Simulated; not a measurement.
# CoO: convergence and cost, part 2 of 2

The task, for CoO: test the k-point mesh shifted by half a step.

DFT PBEsol, scalar-relativistic, plane waves, PAW. Earlier steps stand in the parts before.

## 5. K-point mesh shifted by half a step: 18×18×18

input.yaml

```yaml
crystal:
  lattice:
    - [-1.5080001529, 1.5080001529, 2.1072499549]
    - [1.5080001529, -1.5080001529, 2.1072499549]
    - [1.5080001529, 1.5080001529, -2.1072499549]
  atoms:
    - { symbol: Co, position: [0.0, 0.0, 0.0], spin: 2.74 }
    - { symbol: O, position: [0.5, 0.5, 0.0], spin: 0.38 }
basis:
  ecutwfc: 420
kpoints:
  mp_grid: { grid: [18, 18, 18], shift: [0.5, 0.5, 0.5] }
hamiltonian:
  xc: pbesol
scf:
  occupations: { method: gaussian, width: 0.1 }
output:
  forces: true
  stress: true
  eigenvalues: true
  populations: true
magnetization:
  spin_polarized: true
```

Command:

```bash
$ dft run input.yaml --threads 1 --pin off --max-ram 2560MiB --backend cpu --events-out ev --progress --plain --runs-dir out
```

What it wrote:

```text
Warning: RAYON_NUM_THREADS=1 ignored (pool sized by the plan → 1); use --threads N
Engine: dft, x86_64-unknown-linux-gnu
Pseudopotentials: kind: paw
Pseudopotential: Co, paw, valence charge 17, recommended cutoff 420 eV (normal), Co.paw
Pseudopotential: O, paw, valence charge 6, recommended cutoff 420 eV (normal), O.paw
Functional definition: PBEsol
  exchange = pbesol_x
  correlation = pbesol_c
Crystal: 2 atoms, lattice volume = 19.168 Å³
Basis set: ecut = 420 eV, 339 PW (Γ), exchange–correlation on 48×48×48 points (8 copies of the dense FFT grid, shifted against one another)
Bands: 18, of which v1, the nominal top of the filled ones, is band 12 counted from 1 (11 counted from 0)
Symmetry: 16 space group operations
Space group: I4/mmm (ITA 139), of the structure as read, at distance tolerance 2.7e-5 Å
Magnetic group: BNS 139.531 (UNI 1191), of the structure as read, at distance tolerance 2.7e-5 Å
k-points: 475 of 5832
Non-local potential: Co, projectors of the file, l = 0: 3, l = 1: 2, l = 2: 3, l = 3: 1
Non-local potential: O, projectors of the file, l = 0: 2, l = 1: 2, l = 2: 1
PAW form: soft (Blöchl's): semilocal exchange-correlation on the pseudo side does not see the compensation charge
PAW frozen core: Co, regenerated for the run's functional, and the local potential with it (the file was generated under x = pbe(κ = 0.804, μ = 0.2195149727645171), c = pbe(β = 0.06672455060314922))
PAW frozen core: O, regenerated for the run's functional, and the local potential with it (the file was generated under x = pbe(κ = 0.804, μ = 0.2195149727645171), c = pbe(β = 0.06672455060314922))
PAW one-centre angular grid: Co, 590 points (default); XC on 64 Gauss nodes
PAW one-centre angular grid: O, 110 points (default); XC on 64 Gauss nodes
Initial density: superposition of atomic densities (chi_scale 0.1, normalization cell, long waves kept (reshape's long-wave potential 0.00 eV rms))
Starting moments: Σ|m| = 3.12 μB on 2 of 2 sites
Initial wavefunctions: pseudopotential atomic-orbital guess
Functional: x = pbesol(κ = 0.804, μ = 0.12345679012345678), c = pbesol(β = 0.046)
SCF iter   1: F=—  HF=-5651.362526 eV  |F-HF|=—  |Δ(HF+E_count)|=         —  Δρ=1.77e-1 (↑8.25e-2 ↓1.77e-1)  dr2=8.11e0  dr2_m=9.95e-1  M=2.005 μB ∫|m|=2.005 μB  β_m=0.30  ethr=3.10e-3  ⟨swp⟩=5.4  Hψ=71283  notcnv=0
Mixer restart at iter 1: flushing history
preconditioner: auto → none  [metal: Δε(μ)=0.000 eV  Ē_g=14.716 eV  σ=0.100 eV  W_gap=0.00  n_scr=8 (ndim 8)  ℏωp=32.8 eV  f_vac=0.000  D(μ)=5.08/eV (n_scr^D=112)  sad-step TF]
SCF iter   2: F=—  HF=-5651.213678 eV  |F-HF|=—  |Δ(HF+E_count)|=   1.49e-1  Δρ=7.01e-2 (↑3.81e-2 ↓7.01e-2)  dr2=1.61e0  dr2_m=1.70e-1  M=2.262 μB ∫|m|=2.263 μB  β_m=0.39  ethr=3.10e-3  ⟨swp⟩=3.0  Hψ=42066  notcnv=0  defer=1087
SCF iter   3: F=—  HF=-5651.534028 eV  |F-HF|=—  |Δ(HF+E_count)|=   3.20e-1  Δρ=3.57e-2 (↑2.55e-2 ↓3.57e-2)  dr2=9.43e-2  dr2_m=1.04e-1  M=2.649 μB ∫|m|=2.653 μB  β_m=0.48  ethr=3.10e-3  ⟨swp⟩=2.3  Hψ=30483  notcnv=0  defer=1095
SCF iter   4: F=—  HF=-5651.965854 eV  |F-HF|=—  |Δ(HF+E_count)|=   4.32e-1  Δρ=5.11e-2 (↑2.24e-2 ↓5.11e-2)  dr2=1.96e-1  dr2_m=1.89e-1  M=2.860 μB ∫|m|=2.868 μB  β_m=0.74  ethr=4.10e-4  ⟨swp⟩=2.0  Hψ=34958  notcnv=0  defer=1120
SCF iter   5: F=—  HF=-5652.233465 eV  |F-HF|=—  |Δ(HF+E_count)|=   2.68e-1  Δρ=1.92e-2 (↑1.92e-2 ↓1.58e-2)  dr2=1.03e-1  dr2_m=2.57e-2  M=2.978 μB ∫|m|=2.992 μB  β_m=0.68  ethr=4.10e-4  ⟨swp⟩=2.2  Hψ=33283  notcnv=0  defer=1120
SCF iter   6: F=—  HF=-5652.258196 eV  |F-HF|=—  |Δ(HF+E_count)|=   2.47e-2  Δρ=7.64e-3 (↑2.68e-3 ↓7.64e-3)  dr2=9.33e-3  dr2_m=1.69e-3  M=2.954 μB ∫|m|=2.969 μB  β_m=0.84  ethr=4.10e-4  ⟨swp⟩=2.2  Hψ=35784  notcnv=0  defer=1139
SCF iter   7: F=—  HF=-5652.262162 eV  |F-HF|=—  |Δ(HF+E_count)|=   3.97e-3  Δρ=2.81e-3 (↑1.08e-3 ↓2.81e-3)  dr2=6.94e-4  dr2_m=5.71e-4  M=2.954 μB ∫|m|=2.971 μB  β_m=0.81  ethr=4.06e-5  ⟨swp⟩=2.4  Hψ=24626  notcnv=0  defer=1139
SCF iter   8: F=—  HF=-5652.262163 eV  |F-HF|=—  |Δ(HF+E_count)|=   8.48e-7  Δρ=3.01e-4 (↑1.91e-4 ↓3.01e-4)  dr2=1.78e-6  dr2_m=9.41e-6  M=2.955 μB ∫|m|=2.971 μB  β_m=0.90  ethr=3.02e-6  ⟨swp⟩=2.2  Hψ=22702  notcnv=0  defer=1139
SCF iter   9: F=—  HF=-5652.262168 eV  |F-HF|=—  |Δ(HF+E_count)|=   4.25e-6  Δρ=1.20e-4 (↑2.72e-5 ↓1.20e-4)  dr2=1.36e-6  dr2_m=7.45e-7  M=2.955 μB ∫|m|=2.971 μB  β_m=0.85  ethr=7.74e-9  ⟨swp⟩=2.0  Hψ=27593  notcnv=0  defer=1139
SCF iter  10: F=—  HF=-5652.262168 eV  |F-HF|=—  |Δ(HF+E_count)|=   7.60e-8  Δρ=2.56e-5 (↑5.78e-6 ↓2.56e-5)  dr2=6.13e-8  dr2_m=3.35e-8  M=2.955 μB ∫|m|=2.971 μB  β_m=0.93  ethr=5.93e-9  ⟨swp⟩=2.2  Hψ=22930  notcnv=0  defer=1139
SCF iter  11: F=-5652.262168 eV  HF=-5652.262168 eV  |F-HF|=1.95e-8  |Δ(HF+E_count)|=   9.63e-9  Δρ=1.53e-5 (↑5.72e-6 ↓1.53e-5)  dr2=2.56e-8  dr2_m=1.49e-8  M=2.955 μB ∫|m|=2.971 μB  ethr=2.67e-10  ⟨swp⟩=6.6  Hψ=70161  notcnv=0
SCF 1 converged in 11 iterations: F = -5652.262168 eV  dr2 = 2.56e-8
SCF converged after 11 iterations
Magnetization: 2.9545 μB (12.9773 up, 10.0227 down)
Absolute magnetization: 2.9713 μB (∫|ρ↑−ρ↓|, with the PAW one-centre terms)
Spin contamination: 0.0075 ħ² per cell (⟨S²⟩ above its minimum at these occupations)
Per-site moments (μB) at R_I (Å): [(2.4908279852737993, 0.8692406063962499), (0.34065874109500727, 0.8692406063962499)]
Free energy (F): -5652.262168 eV
Harris-Foulkes:  -5652.262168 eV  (|F-HF|=1.95e-8)
Internal energy: -5652.242946 eV  (E = F + TS)
E sigma→0 (E₀):  -5652.252557 eV
Entropy (-TS):   -0.019221 eV (-9.611 meV/atom)
Fermi energy:    13.972931 eV
--- Per-component energies (eV) ---
  E_band       = -303.911263
  E_kinetic    = 616.815198
  E_local      = -3419.530609  (includes V_loc(G=0)·N_el)
  E_nonlocal   = 515.685350
  E_hartree    = 1400.964083
  E_xc         = -226.205155
  E_vxc        = -292.216103  (∫ρ·V_xc dr)
  E_paw        = -1638.207823  (= ΣΔE_a)
  E_vpaw       = -526.588973  (= ΣTr[D̂ρ^β])
  E_aug_tail   = 0.002443  (compensation charges beyond the density's cutoff)
  E_ewald      = -2901.990140
  E_core_change = 0.223707  (= ΣΔE_core)
  E_smearing   = -0.019221  (= −TS)
  E_closure    = 0.000000  (closes the sum)
  Σ components = -5652.262168   (vs F -5652.262168, Δ=0.00e0)
--- Forces (eV/Å), atoms counted from 1 ---
  atom   1  Co    -0.00000000     0.00000000     0.00000000
  atom   2  O     -0.00000000     0.00000000     0.00000000
  max |Σ_I F_I| component: 1.63e-31 eV/Å
--- Stress (GPa, compression-positive) ---
       -9.227477      -0.000000       0.000000
       -0.000000      -9.227477       0.000000
        0.000000       0.000000      -8.885573
  P = ⅓ Tr σ = -9.1135 GPa (-91.135 kbar)
--- Band table (eV; the first three rows and the last of 950) ---
  k-point 0 ↑: bands = ["-82.6719", "-46.1079", "-46.0531", "-46.0525", "-6.3441", "9.7361", "10.0831", "10.3129", "10.7165", "10.7660", "11.1162", "11.1456", "11.4446", "15.1495", "29.3900", "31.2928", "31.6518", "32.7399"]
  k-point 1 ↑: bands = ["-82.6715", "-46.1093", "-46.0563", "-46.0537", "-6.2191", "8.8121", "9.8464", "10.0170", "10.6843", "10.7371", "11.3889", "11.4633", "11.8769", "15.9536", "28.3703", "30.4910", "30.8964", "31.6485"]
  k-point 2 ↑: bands = ["-82.6709", "-46.1113", "-46.0611", "-46.0556", "-6.0303", "7.9860", "9.6220", "9.7593", "10.5690", "10.7809", "11.6397", "11.7323", "12.1145", "17.0174", "27.4933", "29.0087", "30.2161", "30.2668"]
  k-point 474 ↓: bands = ["-79.6311", "-43.1577", "-43.1097", "-43.1089", "-4.4447", "7.3730", "9.7794", "9.9198", "11.7730", "14.1257", "14.1347", "14.4183", "14.8253", "20.5507", "24.1563", "25.9021", "30.0012", "30.1450"]
--- Löwdin populations: 2 sites ---
  site symbol       q [e]    m [muB]
     0     Co     15.9204     2.5317
     1      O      6.9508     0.4293
  spilling = 0.005596 (of n_electrons = 23.000000)
```

Run time: 76 s. Hardware: 1 thread of Intel Xeon at 2.50GHz (Skylake/Cascade Lake), shared host; peak memory 0.56 GiB.

Result: -2826.1263 eV/atom at zero smearing, pressure -9.11 GPa and no gap on the mesh. Site moments in spheres: Co +2.49, O +0.34 μB; cell moment 2.95 μB.

## 6. What the k-point mesh shifted by half a step changes

ΔE: energy per atom at zero smearing, less that of the base run (20×20×20 mesh through Γ, Gaussian smearing of 0.1 eV). Pressure is positive in compression.

| shifted mesh | ΔE (meV/atom) | pressure (GPa) | cell moment (μB) | irreducible points | SCF cycles | CPU time |
| --- | --- | --- | --- | --- | --- | --- |
| 14×14×14 | 0.04 | -9.13 | 2.95 | 240 | 13 | 39 s |
| 16×16×16 | -0.02 | -9.13 | 2.95 | 344 | 12 | 53 s |
| 18×18×18 | -0.04 | -9.11 | 2.95 | 475 | 11 | 76 s |

Times: CPU seconds on a shared machine, a rough guide.

## 7. Summary of results

The summary covers parts 1 to 2.

| quantity | value |
| --- | --- |
| largest energy shift, k-point mesh shifted by half a step | -0.04 meV/atom at 18×18×18 |

In words: The densest shifted mesh lands 0.04 meV/atom from the base run. The listed cell is far from this method's equilibrium (-9.1 GPa, forces up to 0.00 eV/Å), so its values are not those of the relaxed crystal. With one magnetic atom in the cell only ferromagnetic order fits, and no U was applied, so an antiferromagnetic state was not tested. Without a U such compounds often come out metallic though many are antiferromagnetic insulators.
